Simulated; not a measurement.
**Gd in [Xe] 4f7 5d1 6s2: an all-electron calculation**

What are the levels of neutral gadolinium, how large are its shells, and how does its energy divide?

The numbers are computed with a radial shooting solver on a logarithmic mesh, Libxc functionals (Dirac Kohn-Sham, AM05, spin-unpolarised, spherical densities, point nucleus; open shells are shared between the two j in proportion to 2j + 1), except any that are marked as measured or tabulated.

**1. The atom as given**

```
element       : gadolinium (Z = 64)
charge        : 0
electrons     : 64
configuration : [Xe] 4f7 5d1 6s2
```

The outer shells:

Gd
```
[Xe] core
4f [↑ ][↑ ][↑ ][↑ ][↑ ][↑ ][↑ ]
5d [↑ ][  ][  ][  ][  ]
6s [↑↓]
```

**2. The run**

Settings of this run:

```text
Z 64
configuration [Xe] 4f7 5d1 6s2
relativity Dirac
functional am05,am05
spin unpolarised
j_filling average
nucleus point
c 137.035999084
```

What does the calculation give?

As calculated:

```
                        quantity                   value
                    total energy     -11272.8120 hartree
exchange-correlation share of it                  2.15 %
                            −T/E                  1.0904
          highest occupied level        5d5/2, -2.401 eV
    most extended occupied level  6s1/2, <r> = 3.98 bohr
 radius at density 0.001 e/bohr³               5.23 bohr
    maxima of the radial density                       4
         ionisation energy, NIST         6.150 (exp.) eV
```

6 principal shells are occupied and 4 maxima appear in the radial density; where shells overlap, one shows as a shoulder or not at all. −T/E is 1.090: with relativity the kinetic term as defined here no longer equals −E. Minus the highest eigenvalue, 2.401 eV, is 39 % of the tabulated ionisation energy (6.150 eV); the potential of a semilocal functional falls off too fast, so its top eigenvalue is too shallow. Spin polarisation and multiplet splitting are left out. Sharing an open shell by 2j + 1 raises it above the true ground level by a part of the spin-orbit splitting, which enters the differences from NIST.

**Sources of the measured values.**

From NIST: ionisation energy of Gd 6.1498 eV.

The run behind this took 0.18 s of wall time on one thread (processor not recorded).
